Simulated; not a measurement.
# YRh: response to strain, part 2 of 2

YRh is deformed so: zz strain of +2 %. What stress and forces result, by LAPW, PAW and all-electron datasets made for the crystal?

DFT PBEsol; a database cell (COD). «Crystal datasets» are all-electron PAW datasets made for this crystal.

### Step 5. Datasets made for this crystal

input.yaml

```yaml
crystal:
  lattice:
    - [3.407, 0.0, 0.0]
    - [0.0, 3.407, 0.0]
    - [0.0, 0.0, 3.47514]
  atoms:
    - { symbol: "Y", position: [0.5, 0.5, 0.5] }
    - { symbol: Rh, position: [0.0, 0.0, 0.0] }
kpoints:
  mp_grid: { grid: [11, 11, 11] }
scf:
  occupations: { method: fermi_dirac, width: 0.05 }
hamiltonian:
  xc: pbesol
  pseudopotentials: { kind: all_electron, datasets: crystal }
output:
  forces: true
  stress: true
  eigenvalues: true
  efg: { contact_densities: true }
```

Command:

```console
$ dft run input.yaml --threads 1 --pin off --max-ram 3072MiB --backend cpu --events-out ev --progress --plain --runs-dir out
```

Standard output:

```text
hamiltonian.pseudopotentials.datasets: crystal makes datasets for this crystal and solves the spheres of its atoms anew in each pass: cutoff 240.0 eV, the density's 960.0 eV; for an error of 0.50 meV an atom under PBE, 1.0 meV for the cell; an energy difference from a run of another recipe may be off by several times the error for the cell, under r2SCAN by more, where some 0.1 meV an atom stays at smaller errors; Y in spheres of 1.376 Å, 11 of its electrons in bands; Rh in spheres of 1.376 Å, 17 of its electrons in bands
band count auto-derived: 21 (N_el = 28.0; filled up to band 14; 18 by the electrons, moments and atoms)
Y, Rh: output.efg is read without spin–orbit coupling, which moves field gradients at and beside such atoms by some per cent and up to a factor of two; PAW files take it under magnetization.noncollinear and magnetization.spin_orbit
Engine: dft
Pseudopotentials: kind: all_electron
Pseudopotential: Y, paw, valence charge 11, recommended cutoff 240 eV (normal), Koelling and Harmon's equation, gaussian nucleus
Pseudopotential: Rh, paw, valence charge 17, recommended cutoff 240 eV (normal), Koelling and Harmon's equation, gaussian nucleus
Functional definition: PBEsol
  exchange = pbesol_x
  correlation = pbesol_c
Crystal: 2 atoms, lattice volume = 40.338 Å³
Basis set: ecut = 240 eV, 341 PW (Γ), exchange–correlation on 36×36×36 points (8 copies of the dense FFT grid, shifted against one another)
Bands: 21, of which v1, the nominal top of the filled ones, is band 14 counted from 1 (13 counted from 0)
Symmetry: 16 space group operations
Space group: P4/mmm (ITA 123), of the structure as read, at distance tolerance 3.4e-5 Å
k-points: 126 of 1331
Non-local potential: Y, projectors of the file, l = 0: 2, l = 1: 2, l = 2: 2
Non-local potential: Rh, projectors of the file, l = 0: 3, l = 1: 2, l = 2: 2
PAW form: soft (Blöchl's): semilocal exchange-correlation on the pseudo side does not see the compensation charge
PAW one-centre angular grid: Y, 590 points (default); XC on its mesh's 1893 points in the sphere
PAW one-centre angular grid: Rh, 590 points (default); XC on its mesh's 1879 points in the sphere
Initial density: superposition of atomic densities (neutral atoms: chi_scale 0, normalization atom)
Initial wavefunctions: pseudopotential atomic-orbital guess
Functional: x = pbesol(κ = 0.804, μ = 0.12345679012345678), c = pbesol(β = 0.046)
iter 1 solved again at ethr=1.32e-2 eV; its pass at ethr=1.00e-1 eV (dr2=3.69e0 eV) is discarded
SCF iter   1: F=—  HF=-222191.024958 eV  |F-HF|=—  |Δ(HF+E_count)|=         —  Δρ=9.15e-2  dr2=3.79e0  ethr=1.32e-2  ⟨swp⟩=2.1  Hψ=13707  notcnv=0
preconditioner: auto → none  [metal: Δε(μ)=0.052 eV  Ē_g=13.414 eV  σ=0.050 eV  W_gap=0.25  n_scr=6 (ndim 8)  ℏωp=24.8 eV  f_vac=0.000  D(μ)=0.56/eV (n_scr^D=0)  sad-step TF]
SCF iter   2: F=—  HF=-222190.586791 eV  |F-HF|=—  |Δ(HF+E_count)|=   4.38e-1  Δρ=2.44e-2  dr2=4.67e-1  ethr=1.32e-2  ⟨swp⟩=2.3  Hψ=5342  notcnv=0
SCF iter   3: F=—  HF=-222190.493939 eV  |F-HF|=—  |Δ(HF+E_count)|=   9.29e-2  Δρ=1.78e-2  dr2=1.40e-1  ethr=1.67e-3  ⟨swp⟩=3.1  Hψ=6345  notcnv=0
SCF iter   4: F=—  HF=-222190.498350 eV  |F-HF|=—  |Δ(HF+E_count)|=   4.41e-3  Δρ=1.27e-2  dr2=1.03e-1  ethr=4.98e-4  ⟨swp⟩=3.0  Hψ=7196  notcnv=0
SCF iter   5: F=—  HF=-222190.504196 eV  |F-HF|=—  |Δ(HF+E_count)|=   5.85e-3  Δρ=1.04e-2  dr2=6.54e-2  ethr=3.67e-4  ⟨swp⟩=2.0  Hψ=4777  notcnv=0
iter 6 solved again at ethr=4.43e-6 eV; its pass at ethr=2.34e-4 eV (dr2=1.24e-3 eV) is discarded
SCF iter   6: F=—  HF=-222190.502962 eV  |F-HF|=—  |Δ(HF+E_count)|=   1.23e-3  Δρ=1.43e-3  dr2=1.25e-3  ethr=4.43e-6  ⟨swp⟩=2.2  Hψ=11410  notcnv=0  defer=1
SCF iter   7: F=—  HF=-222190.503067 eV  |F-HF|=—  |Δ(HF+E_count)|=   1.05e-4  Δρ=4.45e-4  dr2=1.27e-4  ethr=4.43e-6  ⟨swp⟩=2.1  Hψ=4457  notcnv=0  defer=1
SCF iter   8: F=—  HF=-222190.503076 eV  |F-HF|=—  |Δ(HF+E_count)|=   9.10e-6  Δρ=2.71e-5  dr2=2.15e-7  ethr=4.52e-7  ⟨swp⟩=2.6  Hψ=4568  notcnv=0  defer=1
SCF iter   9: F=-222190.503073 eV  HF=-222190.503073 eV  |F-HF|=4.07e-10  |Δ(HF+E_count)|=   3.31e-6  Δρ=3.81e-6  dr2=3.78e-9  ethr=7.68e-10  ⟨swp⟩=3.4  Hψ=5661  notcnv=0
SCF 1 converged in 9 iterations: F = -222190.503078 eV  dr2 = 3.78e-9
  Residual-converged pass: ⟨swp⟩=3.4  Hψ=5607  notcnv=0  max |occ|·‖R‖ = 5.3e-6 eV (tolerance 5.3e-6 eV)  dr2=3.88e-9  dr2_onsite=7.18e-9  max |Δocc| = 3.6e-9
SCF converged after 9 iterations
Free energy (F): -222190.503078 eV
Harris-Foulkes:  -222190.503078 eV  (|F-HF|=4.07e-10)
Internal energy: -222190.497942 eV  (E = F + TS)
E sigma→0 (E₀):  -222190.500510 eV
Entropy (-TS):   -0.005135 eV (-2.568 meV/atom)
Past the cutoff: the bands carry plane waves up to 1.75 times it, of which those up to 1.5 times it add -0.000399 eV an atom, each by itself; the spheres take 0.000508 eV an atom off the energy for waves past 1.75 times it
By the cutoff:   a pressure is off by up to 0.009 GPa (1.2 times the spheres' own share and the shells' term, over an atom's volume, and 0.004 GPa: a bound that held against runs at twice the plane waves)
Past the cutoffs: a stress includes 0.0026 GPa for waves and charges beyond them, in addition to the slope of what the spheres take
In the spheres:  the bands' charges fall short by 3.2e-6 e at most (sound up to 1e-3)
Fermi energy:    17.058537 eV
--- Per-component energies (eV) ---
  The terms above E_closure are by the made datasets' own strengths, without shells solved beside the bands.
--- Forces (eV/Å), atoms counted from 1 ---
  atom   1  Y      0.00000000    -0.00000000     0.00000000
  atom   2  Rh    -0.00000000    -0.00000000     0.00000000
  max |Σ_I F_I| component: 1.41e-29 eV/Å
--- Stress (GPa, compression-positive) ---
       -3.870371       0.000000       0.000000
        0.000000      -3.870371       0.000000
        0.000000       0.000000      -5.959486
  P = ⅓ Tr σ = -4.5667 GPa (-45.667 kbar)
--- PAW observables at the nuclei: V_zz in 10²¹ V/m², potentials from the cell's mean, atoms counted from 1 ---
  atom   1  Y  V_zz =    -0.974207   η = 0.0000   by run symmetry: allowed
            electrostatic potential = -5719.510994 V   contact ρ = 443231.098071 e/Å³
  atom   2  Rh V_zz =    +1.774431   η = 0.0000   by run symmetry: allowed
            electrostatic potential = -7020.952884 V   contact ρ = 788705.352692 e/Å³
--- Band table (eV; the first three rows and the last of 126) ---
  k-point 0: bands = ["-60.8242", "-28.7616", "-28.7427", "-28.7427", "-24.9967", "-4.8556", "-4.8363", "-4.8363", "11.2157", "13.2547", "13.2936", "15.4217", "15.4217", "15.5266", "19.1654", "19.3481", "22.8950", "22.8950", "22.9224"]
  k-point 1: bands = ["-60.8241", "-28.7640", "-28.7425", "-28.7425", "-24.9931", "-4.8952", "-4.8344", "-4.8344", "11.3669", "13.3503", "13.3514", "15.4115", "15.4115", "15.5488", "19.0407", "19.3670", "22.2841", "22.2841", "22.8597"]
  k-point 2: bands = ["-60.8239", "-28.7706", "-28.7420", "-28.7420", "-24.9833", "-4.9996", "-4.8294", "-4.8294", "11.8013", "13.5132", "13.6143", "15.3869", "15.3869", "15.6096", "18.6999", "19.3286", "21.3183", "21.3183", "22.6922"]
  k-point 125: bands = ["-60.8206", "-28.7792", "-28.7671", "-28.7670", "-24.8795", "-5.2534", "-5.2528", "-5.1835", "14.5832", "14.6757", "14.6929", "15.8197", "15.9097", "16.0628", "16.7019", "16.8029", "22.2045", "23.4006", "23.5163"]
```

It took 15 s on 1 thread of Arm Neoverse V2, shared host; peak memory 0.56 GiB.

Read from it: pressure -4.57 GPa; no gap; Vzz Y1 -0.97 (η = 0.00), Rh2 1.77 (η = 0.00) (10²¹ V/m²).

### Step 6. Stress and forces compared

Stress (GPa, compression positive):

```
          method     xx     yy     zz    yz    xz    xy
            LAPW  -3.87  -3.87  -5.96  0.00  0.00  0.00
             PAW  -3.87  -3.87  -5.96  0.00  0.00  0.00
crystal datasets  -3.87  -3.87  -5.96  0.00  0.00  0.00
```

| method | pressure (GPa) | Vzz Y1 (10²¹ V/m²) | Vzz Rh2 (10²¹ V/m²) | SCF cycles, all passes |
| --- | --- | --- | --- | --- |
| LAPW | -4.57 | – | – | 11 |
| PAW | -4.57 | -0.98 | 1.75 | 6 |
| crystal datasets | -4.57 | -0.97 | 1.77 | 9 |

### Step 7. What came out

The summary covers parts 1 to 2.

```
                                 quantity                                              value
                                 pressure  LAPW -4.57, PAW -4.57, crystal datasets -4.57 GPa
largest shear or deviatoric stress (LAPW)                                           1.39 GPa
```

**Reading.** The largest part of the stress beyond the pressure is 1.39 GPa in size, in the zz component; the atoms are carried along and not relaxed. No run of the undeformed cell stands beside it, so the pressure holds what the given cell had before the change. PAW: stress within 0.01 GPa of LAPW. Crystal datasets: stress within 0.01 GPa of LAPW.
